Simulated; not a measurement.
# C2H3AlClNO: a short trajectory

What does C2H3AlClNO do in its first 25 fs at constant energy, with the temperature set to 1000 K?

Method: r2SCAN/6-31G*; program: unnamed code, Gaussian basis.

## 1. Structure used throughout

An earlier PBE0-D4 in a triple-zeta def2 set relaxation fixed the geometry.

9 atoms, charge 0, spin multiplicity 1.

Atoms are counted from 1 here; the program's logs count them from 0.

Bond lengths: C1–Al2 1.927 Å, C1–H7 1.094 Å, C1–H8 1.091 Å, C1–H9 1.094 Å, Al2–Cl3 2.091 Å, Al2–N4 1.763 Å, N4–C5 1.196 Å, C5–O6 1.165 Å. Angles: Al2–C1–H7 110.4°, Al2–C1–H8 112.2°, Al2–C1–H9 110.5°, H7–C1–H8 108.3°, H7–C1–H9 106.8°, H8–C1–H9 108.4°, C1–Al2–Cl3 122.7°, C1–Al2–N4 121.1°, Cl3–Al2–N4 116.2°, Al2–N4–C5 172.3°, N4–C5–O6 179.1°.

As a file:

```tsv
atom	x (Å)	y (Å)	z (Å)
C1	0.6904	-1.3017	-0.9239
Al2	0.2385	-0.2331	0.6141
Cl3	0.8315	-0.7396	2.5543
N4	-0.7093	1.2447	0.4508
C5	-1.3379	2.2608	0.4990
O6	-1.9525	3.2500	0.5280
H7	1.2858	-0.7187	-1.6327
H8	1.2568	-2.1945	-0.6540
H9	-0.2148	-1.6139	-1.4528
```

## 2. Dynamics

File in.yaml:

```yaml
crystal:
  periodic: [false, false, false]
  atoms:
    - {symbol: C, position_ang: [0.690414, -1.301747, -0.923852]}
    - {symbol: Al, position_ang: [0.238505, -0.233133, 0.614123]}
    - {symbol: Cl, position_ang: [0.831507, -0.739558, 2.554254]}
    - {symbol: N, position_ang: [-0.709345, 1.244656, 0.450812]}
    - {symbol: C, position_ang: [-1.337944, 2.260808, 0.499030]}
    - {symbol: O, position_ang: [-1.952474, 3.250006, 0.527990]}
    - {symbol: H, position_ang: [1.285843, -0.718695, -1.632694]}
    - {symbol: H, position_ang: [1.256790, -2.194501, -0.653999]}
    - {symbol: H, position_ang: [-0.214796, -1.613937, -1.452765]}
basis:
  gaussian: {orbitals: "6-31G*"}
hamiltonian: {xc: {name: r2SCAN}}
md: {timestep: 0.5 fs, n_steps: 50, ensemble: nve, temperature: 1000, initial_velocities: maxwell_boltzmann, seed: 434}
```

On the command line:

```console
dft run in.yaml --threads 4 --pin off --events-out ev --progress --plain --max-ram 10444MiB
```

Log:

```text
Functional definition: r2SCAN
  name "r2SCAN"
  cite "Furness, Kaplan, Ning, Perdew & Sun, J. Phys. Chem. Lett. 11, 8208 (2020) doi:10.1021/acs.jpclett.0c02405"
  cite "Furness, Kaplan, Ning, Perdew & Sun, J. Phys. Chem. Lett. 11, 9248 (2020) doi:10.1021/acs.jpclett.0c03077"
  parent r2scan
  parameter k0 = 0.174
  parameter k1 = 0.065
  parameter a1 = 4.9479
  exchange = r2scan_x(k0 = k0, k1 = k1, a1 = a1)
  correlation = r2scan_c
1200 factors; their error is unknown
mean field evaluation 1: about -24766.7945 eV, gradient 7.3e1 eV
mean field evaluation 2: about -24754.1392 eV, gradient 1.0e2 eV
mean field evaluation 4: about -24777.5723 eV, gradient 1.0e1 eV
mean field evaluation 8: about -24777.7937 eV, gradient 2.3e-1 eV
mean field evaluation 16: about -24777.7448 eV, gradient 1.3e-4 eV
mean field -24777.74476151 eV, -910.5653250269 hartree, gradient 3.7e-5 eV, S^2 0.000000; 0 other end points of the search recorded, 0 dependent functions left out
the calculation of the forces begins
reference -24777.74477298 eV, -910.5653254484 hartree; 30, 30 occupied and 74, 74 virtual orbitals, 1200 factors
md step     0: t =     0.00 fs  T =  1000.0 K  F+E_penalty+E_count = -24777.74476151 eV  E_kin = 0.904820 eV  conserved = -24776.83994152 eV  (29 SCF iters)
these checks for a lower state are left out or cut short: starts, cluster_reference, orbital_swaps, neighbouring_geometries, increment
1200 factors; their error is unknown
mean field -24777.73355244 eV, -910.5649131011 hartree, gradient 2.3e-5 eV, S^2 0.000000; 0 other end points of the search recorded, 0 dependent functions left out
the calculation of the forces begins
reference -24777.73356391 eV, -910.5649135228 hartree; 30, 30 occupied and 74, 74 virtual orbitals, 1200 factors
md step     1: t =     0.50 fs  T =   987.9 K  F+E_penalty+E_count = -24777.73355244 eV  E_kin = 0.893880 eV  conserved = -24776.83967247 eV  (33 SCF iters)
these checks for a lower state are left out or cut short: starts, cluster_reference, orbital_swaps, neighbouring_geometries, increment
1200 factors; their error is unknown
mean field evaluation 32: about -24777.6999 eV, gradient 2.3e-5 eV
mean field -24777.69994275 eV, -910.5636779678 hartree, gradient 2.3e-5 eV, S^2 0.000000; 0 other end points of the search recorded, 0 dependent functions left out
the calculation of the forces begins
reference -24777.69995423 eV, -910.5636783896 hartree; 30, 30 occupied and 74, 74 virtual orbitals, 1200 factors
md step     2: t =     1.00 fs  T =   951.3 K  F+E_penalty+E_count = -24777.69994275 eV  E_kin = 0.860727 eV  conserved = -24776.83921539 eV  (33 SCF iters)
[... from here on, the SCF cycles and remarks between the steps are left out ...]
md step     3: t =     1.50 fs  T =   897.5 K  F+E_penalty+E_count = -24777.65076053 eV  E_kin = 0.812051 eV  conserved = -24776.83870924 eV  (32 SCF iters)
md step     4: t =     2.00 fs  T =   835.0 K  F+E_penalty+E_count = -24777.59376754 eV  E_kin = 0.755487 eV  conserved = -24776.83828030 eV  (32 SCF iters)
md step     5: t =     2.50 fs  T =   771.1 K  F+E_penalty+E_count = -24777.53571146 eV  E_kin = 0.697713 eV  conserved = -24776.83799876 eV  (31 SCF iters)
md step     6: t =     3.00 fs  T =   711.0 K  F+E_penalty+E_count = -24777.48118030 eV  E_kin = 0.643310 eV  conserved = -24776.83787034 eV  (32 SCF iters)
md step     7: t =     3.50 fs  T =   657.1 K  F+E_penalty+E_count = -24777.43242311 eV  E_kin = 0.594566 eV  conserved = -24776.83785719 eV  (32 SCF iters)
md step     8: t =     4.00 fs  T =   610.0 K  F+E_penalty+E_count = -24777.38985717 eV  E_kin = 0.551949 eV  conserved = -24776.83790773 eV  (32 SCF iters)
md step     9: t =     4.50 fs  T =   569.0 K  F+E_penalty+E_count = -24777.35282515 eV  E_kin = 0.514847 eV  conserved = -24776.83797766 eV  (32 SCF iters)
md step    10: t =     5.00 fs  T =   533.0 K  F+E_penalty+E_count = -24777.32028419 eV  E_kin = 0.482247 eV  conserved = -24776.83803751 eV  (32 SCF iters)
md step    11: t =     5.50 fs  T =   500.9 K  F+E_penalty+E_count = -24777.29128487 eV  E_kin = 0.453212 eV  conserved = -24776.83807274 eV  (32 SCF iters)
md step    12: t =     6.00 fs  T =   472.1 K  F+E_penalty+E_count = -24777.26521944 eV  E_kin = 0.427138 eV  conserved = -24776.83808126 eV  (32 SCF iters)
md step    13: t =     6.50 fs  T =   446.3 K  F+E_penalty+E_count = -24777.24187422 eV  E_kin = 0.403804 eV  conserved = -24776.83807050 eV  (32 SCF iters)
md step    14: t =     7.00 fs  T =   423.6 K  F+E_penalty+E_count = -24777.22132564 eV  E_kin = 0.383270 eV  conserved = -24776.83805588 eV  (32 SCF iters)
md step    15: t =     7.50 fs  T =   404.1 K  F+E_penalty+E_count = -24777.20371996 eV  E_kin = 0.365665 eV  conserved = -24776.83805450 eV  (31 SCF iters)
md step    16: t =     8.00 fs  T =   387.9 K  F+E_penalty+E_count = -24777.18901799 eV  E_kin = 0.350939 eV  conserved = -24776.83807917 eV  (32 SCF iters)
md step    17: t =     8.50 fs  T =   374.3 K  F+E_penalty+E_count = -24777.17681261 eV  E_kin = 0.338682 eV  conserved = -24776.83813033 eV  (32 SCF iters)
md step    18: t =     9.00 fs  T =   362.7 K  F+E_penalty+E_count = -24777.16634253 eV  E_kin = 0.328153 eV  conserved = -24776.83818937 eV  (30 SCF iters)
md step    19: t =     9.50 fs  T =   352.1 K  F+E_penalty+E_count = -24777.15678707 eV  E_kin = 0.318566 eV  conserved = -24776.83822067 eV  (32 SCF iters)
md step    20: t =    10.00 fs  T =   342.2 K  F+E_penalty+E_count = -24777.14779455 eV  E_kin = 0.309606 eV  conserved = -24776.83818808 eV  (33 SCF iters)
md step    21: t =    10.50 fs  T =   333.7 K  F+E_penalty+E_count = -24777.13999443 eV  E_kin = 0.301913 eV  conserved = -24776.83808120 eV  (32 SCF iters)
md step    22: t =    11.00 fs  T =   328.4 K  F+E_penalty+E_count = -24777.13509425 eV  E_kin = 0.297155 eV  conserved = -24776.83793946 eV  (32 SCF iters)
md step    23: t =    11.50 fs  T =   328.7 K  F+E_penalty+E_count = -24777.13523693 eV  E_kin = 0.297389 eV  conserved = -24776.83784760 eV  (32 SCF iters)
md step    24: t =    12.00 fs  T =   335.8 K  F+E_penalty+E_count = -24777.14172022 eV  E_kin = 0.303829 eV  conserved = -24776.83789151 eV  (32 SCF iters)
md step    25: t =    12.50 fs  T =   348.9 K  F+E_penalty+E_count = -24777.15374841 eV  E_kin = 0.315652 eV  conserved = -24776.83809630 eV  (32 SCF iters)
md step    26: t =    13.00 fs  T =   364.4 K  F+E_penalty+E_count = -24777.16810062 eV  E_kin = 0.329701 eV  conserved = -24776.83840009 eV  (32 SCF iters)
md step    27: t =    13.50 fs  T =   377.3 K  F+E_penalty+E_count = -24777.18008998 eV  E_kin = 0.341404 eV  conserved = -24776.83868594 eV  (32 SCF iters)
md step    28: t =    14.00 fs  T =   382.9 K  F+E_penalty+E_count = -24777.18533987 eV  E_kin = 0.346494 eV  conserved = -24776.83884580 eV  (32 SCF iters)
md step    29: t =    14.50 fs  T =   378.7 K  F+E_penalty+E_count = -24777.18144059 eV  E_kin = 0.342614 eV  conserved = -24776.83882707 eV  (32 SCF iters)
md step    30: t =    15.00 fs  T =   364.9 K  F+E_penalty+E_count = -24777.16878927 eV  E_kin = 0.330152 eV  conserved = -24776.83863711 eV  (32 SCF iters)
md step    31: t =    15.50 fs  T =   345.0 K  F+E_penalty+E_count = -24777.15050532 eV  E_kin = 0.312182 eV  conserved = -24776.83832297 eV  (32 SCF iters)
md step    32: t =    16.00 fs  T =   324.7 K  F+E_penalty+E_count = -24777.13170044 eV  E_kin = 0.293752 eV  conserved = -24776.83794811 eV  (32 SCF iters)
md step    33: t =    16.50 fs  T =   310.4 K  F+E_penalty+E_count = -24777.11844014 eV  E_kin = 0.280857 eV  conserved = -24776.83758352 eV  (32 SCF iters)
md step    34: t =    17.00 fs  T =   308.7 K  F+E_penalty+E_count = -24777.11659756 eV  E_kin = 0.279299 eV  conserved = -24776.83729817 eV  (32 SCF iters)
md step    35: t =    17.50 fs  T =   324.5 K  F+E_penalty+E_count = -24777.13073139 eV  E_kin = 0.293577 eV  conserved = -24776.83715467 eV  (32 SCF iters)
md step    36: t =    18.00 fs  T =   360.2 K  F+E_penalty+E_count = -24777.16308972 eV  E_kin = 0.325891 eV  conserved = -24776.83719872 eV  (32 SCF iters)
md step    37: t =    18.50 fs  T =   415.0 K  F+E_penalty+E_count = -24777.21290848 eV  E_kin = 0.375463 eV  conserved = -24776.83744517 eV  (29 SCF iters)
md step    38: t =    19.00 fs  T =   484.5 K  F+E_penalty+E_count = -24777.27622463 eV  E_kin = 0.438362 eV  conserved = -24776.83786250 eV  (32 SCF iters)
md step    39: t =    19.50 fs  T =   561.5 K  F+E_penalty+E_count = -24777.34640803 eV  E_kin = 0.508038 eV  conserved = -24776.83836999 eV  (32 SCF iters)
md step    40: t =    20.00 fs  T =   637.3 K  F+E_penalty+E_count = -24777.41545431 eV  E_kin = 0.576604 eV  conserved = -24776.83885048 eV  (32 SCF iters)
md step    41: t =    20.50 fs  T =   703.6 K  F+E_penalty+E_count = -24777.47582000 eV  E_kin = 0.636637 eV  conserved = -24776.83918280 eV  (32 SCF iters)
md step    42: t =    21.00 fs  T =   754.8 K  F+E_penalty+E_count = -24777.52228113 eV  E_kin = 0.682993 eV  conserved = -24776.83928814 eV  (32 SCF iters)
md step    43: t =    21.50 fs  T =   789.0 K  F+E_penalty+E_count = -24777.55311422 eV  E_kin = 0.713944 eV  conserved = -24776.83916998 eV  (33 SCF iters)
md step    44: t =    22.00 fs  T =   808.0 K  F+E_penalty+E_count = -24777.57002773 eV  E_kin = 0.731112 eV  conserved = -24776.83891581 eV  (32 SCF iters)
md step    45: t =    22.50 fs  T =   815.9 K  F+E_penalty+E_count = -24777.57684640 eV  E_kin = 0.738200 eV  conserved = -24776.83864663 eV  (32 SCF iters)
md step    46: t =    23.00 fs  T =   817.0 K  F+E_penalty+E_count = -24777.57768317 eV  E_kin = 0.739232 eV  conserved = -24776.83845141 eV  (32 SCF iters)
md step    47: t =    23.50 fs  T =   814.8 K  F+E_penalty+E_count = -24777.57558079 eV  E_kin = 0.737231 eV  conserved = -24776.83834965 eV  (32 SCF iters)
md step    48: t =    24.00 fs  T =   811.0 K  F+E_penalty+E_count = -24777.57215059 eV  E_kin = 0.733837 eV  conserved = -24776.83831330 eV  (32 SCF iters)
md step    49: t =    24.50 fs  T =   806.4 K  F+E_penalty+E_count = -24777.56794562 eV  E_kin = 0.729637 eV  conserved = -24776.83830891 eV  (32 SCF iters)
these checks for a lower state are left out or cut short: starts, cluster_reference, orbital_swaps, neighbouring_geometries, increment
1200 factors; their error is unknown
mean field -24777.56294872 eV, -910.5586435302 hartree, gradient 2.6e-5 eV, S^2 0.000000; 0 other end points of the search recorded, 0 dependent functions left out
the calculation of the forces begins
reference -24777.56296011 eV, -910.5586439487 hartree; 30, 30 occupied and 74, 74 virtual orbitals, 1200 factors
1200 factors; their error is unknown
mean field evaluation 416: about -24777.5915 eV, gradient 2.9e0 eV
mean field -24777.56294872 eV, -910.5586435302 hartree, gradient 2.6e-5 eV, S^2 0.000000; 1 other end points of the search recorded, 0 dependent functions left out
the calculation of the forces begins
reference -24777.56296011 eV, -910.5586439487 hartree; 30, 30 occupied and 74, 74 virtual orbitals, 1200 factors
md step    50: t =    25.00 fs  T =   800.8 K  F+E_penalty+E_count = -24777.56294872 eV  E_kin = 0.724624 eV  conserved = -24776.83832488 eV  (31 SCF iters)
Total energy: -24777.56296011 eV, -910.5586439487 hartree
Atom 0 at     0.644071    -1.262395    -0.966967 Å, force     0.153408     0.434923    -0.652550 eV/Å
Atom 1 at     0.272069    -0.271283     0.607063 Å, force    -0.306040     0.442131     0.641229 eV/Å
Atom 2 at     0.825311    -0.710709     2.586281 Å, force     0.051787    -0.038707    -0.027086 eV/Å
Atom 3 at    -0.724584     1.215425     0.433869 Å, force     2.054768    -3.361210    -0.067749 eV/Å
Atom 4 at    -1.327642     2.217325     0.512740 Å, force    -2.878751     4.919387    -0.071801 eV/Å
Atom 5 at    -1.945147     3.252631     0.521274 Å, force     1.030694    -1.801372     0.140488 eV/Å
Atom 6 at     1.449350    -0.727092    -1.498613 Å, force    -0.097465     0.080784    -0.038736 eV/Å
Atom 7 at     0.998666    -2.297534    -0.912371 Å, force    -0.543844    -0.015643     0.020777 eV/Å
Atom 8 at    -0.275782    -1.082143    -1.573456 Å, force     0.535444    -0.660293     0.055429 eV/Å
Dipole moment:     0.265266    -0.459224    -0.437110 e Å
```

It took 1.9 min on 4 threads of Arm Neoverse V1, shared host.

## 3. Frames and traces

Every 4 steps, with energies from the start:

```tsv
time (fs)	T (K)	potential (meV)	conserved (meV)	Al2–Cl3 (Å)
0.0	1000	0.0	0.00	2.091
2.0	835	151.0	1.66	2.061
4.0	610	354.9	2.03	2.032
6.0	472	479.5	1.86	2.007
8.0	388	555.7	1.86	1.988
10.0	342	597.0	1.75	1.975
12.0	336	603.0	2.05	1.969
14.0	383	559.4	1.10	1.972
16.0	325	613.1	1.99	1.983
18.0	360	581.7	2.74	2.002
20.0	637	329.3	1.09	2.026
22.0	808	174.7	1.03	2.055
24.0	811	172.6	1.63	2.086
```

Positions (Å) and forces (eV/Å) at 25.0 fs:

```xyz
9

C     0.644   -1.262   -0.967    0.153    0.435   -0.653
Al    0.272   -0.271    0.607   -0.306    0.442    0.641
Cl    0.825   -0.711    2.586    0.052   -0.039   -0.027
N    -0.725    1.215    0.434    2.055   -3.361   -0.068
C    -1.328    2.217    0.513   -2.879    4.919   -0.072
O    -1.945    3.253    0.521    1.031   -1.801    0.140
H     1.449   -0.727   -1.499   -0.097    0.081   -0.039
H     0.999   -2.298   -0.912   -0.544   -0.016    0.021
H    -0.276   -1.082   -1.573    0.535   -0.660    0.055
```

## 4. What came out

| quantity | value |
| --- | --- |
| length | 50 steps of 0.5 fs |
| temperature, first and last frame | 1000, 801 K |
| temperature, second half | mean 547 K, from 309 to 817 K |
| swing of the potential | 628 meV |
| largest change of the conserved energy | 2.79 meV |
| range of Al2–Cl3 | 1.969 to 2.102 Å |

In words: The temperature starts at 1000 K and ranges from 309 to 1000 K; in so small a system it swings widely. The conserved energy moves by 2.79 meV, 0.4 % of the potential's swing, so the step is short enough for this stretch. Al2–Cl3 swings most, by 0.13 Å; no bond breaks. A run of 25 fs gives no averages.
